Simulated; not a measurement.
**ScZn3 (Fm-3m): scan of the energy under strain in Python**

Wanted for ScZn3 (Fm-3m): a scan of the energy under strain.

All numbers are computed with an electronic-structure code through its Python package. Level of theory: DFT LDA, plane waves, PAW.

### Step 1. The system

It takes space group Fm-3m (No. 225, cubic). Conventional cell: a = 6.313 Å, b = 6.313 Å, c = 6.313 Å, α = 90.00°, β = 90.00°, γ = 90.00°. Around Sc (site symmetry m-3m) lie 8 Zn at 2.73 Å. Around Zn (site symmetry -43m) lie 4 Sc at 2.73 Å and 4 Zn at 2.73 Å. Zn (site symmetry m-3m) has 8 Zn at 2.73 Å in its first shell of neighbours.

The script holds or builds the structure itself.

### Step 2. The code

sczn3_strain.py

```python
# -*- coding: utf-8 -*-
"""Energy of ScZn3 under uniaxial strain, ions carried with the cell."""

import dft
import numpy as np

VECTORS = np.array([
    [0.0, 3.15638804, 3.15638804],
    [3.15638804, 0.0, 3.15638804],
    [3.15638804, 3.15638804, 0.0],
])
SITES = [
    ("Sc", (0.0, 0.0, 0.0)),
    ("Zn", (0.25, 0.25, 0.25)),
    ("Zn", (0.75, 0.75, 0.75)),
    ("Zn", (0.5, 0.5, 0.5)),
]


def on_lattice(cell):
    crystal = dft.Crystal(lattice=dft.Lattice.of(cell))
    for symbol, position in SITES:
        crystal = crystal.atom(symbol, position)
    return crystal


def main():
    # clamped ions: the fractional positions stay as typed
    values = np.linspace(-0.05, 0.05, 5)
    energies = []
    for d in values:
        strain = np.diag([0, 0, d])
        cell = VECTORS @ (np.eye(3) + strain)
        calc = (
            on_lattice(cell).calculation()
            .functional("lda")
            .basis(550)
            .occupations("methfessel_paxton", width=0.1)  # the run then minimises F = E - TS
            .kpoints(10, 10, 10)  # the mesh must be finer for metals
        )
        rep = calc.run(threads=1).report
        energies.append(rep["free_energy_ev"] / len(SITES))
        print(f"d = {d:+.4f}  F = {energies[-1]:.5f} eV/atom")
    energies = np.array(energies)

    for value, e in zip(values, energies):
        print(f"strain {value:7.3f}   E - Emin = {1000 * (e - energies.min()):9.3f} meV/atom")
    curvature = 2 * np.polyfit(values, energies, 3)[1]
    volume = abs(np.linalg.det(VECTORS)) / len(SITES)
    print(f"d2E/dd2 over the volume: {curvature / volume * 160.21766:.1f} GPa")


if __name__ == "__main__":
    main()
```

### Step 3. The run

Started as:

```sh
python sczn3_strain.py
```

Standard output:

```text
d = -0.0500  F = -2957.27946 eV/atom
d = -0.0250  F = -2957.27552 eV/atom
d = +0.0000  F = -2957.26388 eV/atom
d = +0.0250  F = -2957.24616 eV/atom
d = +0.0500  F = -2957.22325 eV/atom
strain  -0.050   E - Emin =     0.000 meV/atom
strain  -0.025   E - Emin =     3.946 meV/atom
strain   0.000   E - Emin =    15.581 meV/atom
strain   0.025   E - Emin =    33.299 meV/atom
strain   0.050   E - Emin =    56.213 meV/atom
d2E/dd2 over the volume: 102.5 GPa
```

It took 68 s on 1 thread of Arm Neoverse V2, shared host; peak memory 0.56 GiB.

### Step 4. Run by run

The 5 runs, in the order started:

| run | strain | energy from run 1 (meV/atom) | SCF cycles | CPU time (s) |
| --- | --- | --- | --- | --- |
| 1 | -0.050 | 0.00 | 7 | 13 |
| 2 | -0.025 | 3.95 | 7 | 14 |
| 3 | 0.000 | 15.58 | 6 | 5.8 |
| 4 | 0.025 | 33.30 | 8 | 16 |
| 5 | 0.050 | 56.21 | 8 | 17 |

Energies are free energies F = E - TS of the smeared occupations. 

### Step 5. Outcome

| quantity | value |
| --- | --- |
| curvature under the strain | 102.5 GPa |
| runs compared | 5 |
| range of energy | 56.21 meV/atom |
| lowest point, strain | -0.050 |

In words: Against the unstrained cell the energy per atom changes by -15.58 meV at one end of the scan and +40.63 meV at the other, and its second derivative over the volume is 102.5 GPa. The lowest row is an end of the scan, as the cell stands under stress. Caveats:
- The run is spin-unpolarised.
- The curvature belongs to this strain pattern and to the cell's stress; it equals a single elastic constant only for simple patterns.
- In a metal a curvature from energy changes of a few meV or less hangs on mesh and smearing, in size and even in sign.
- This cell is a computed structure, which may not be the phase found in nature.
- The ions keep their fractional positions (clamped ions).
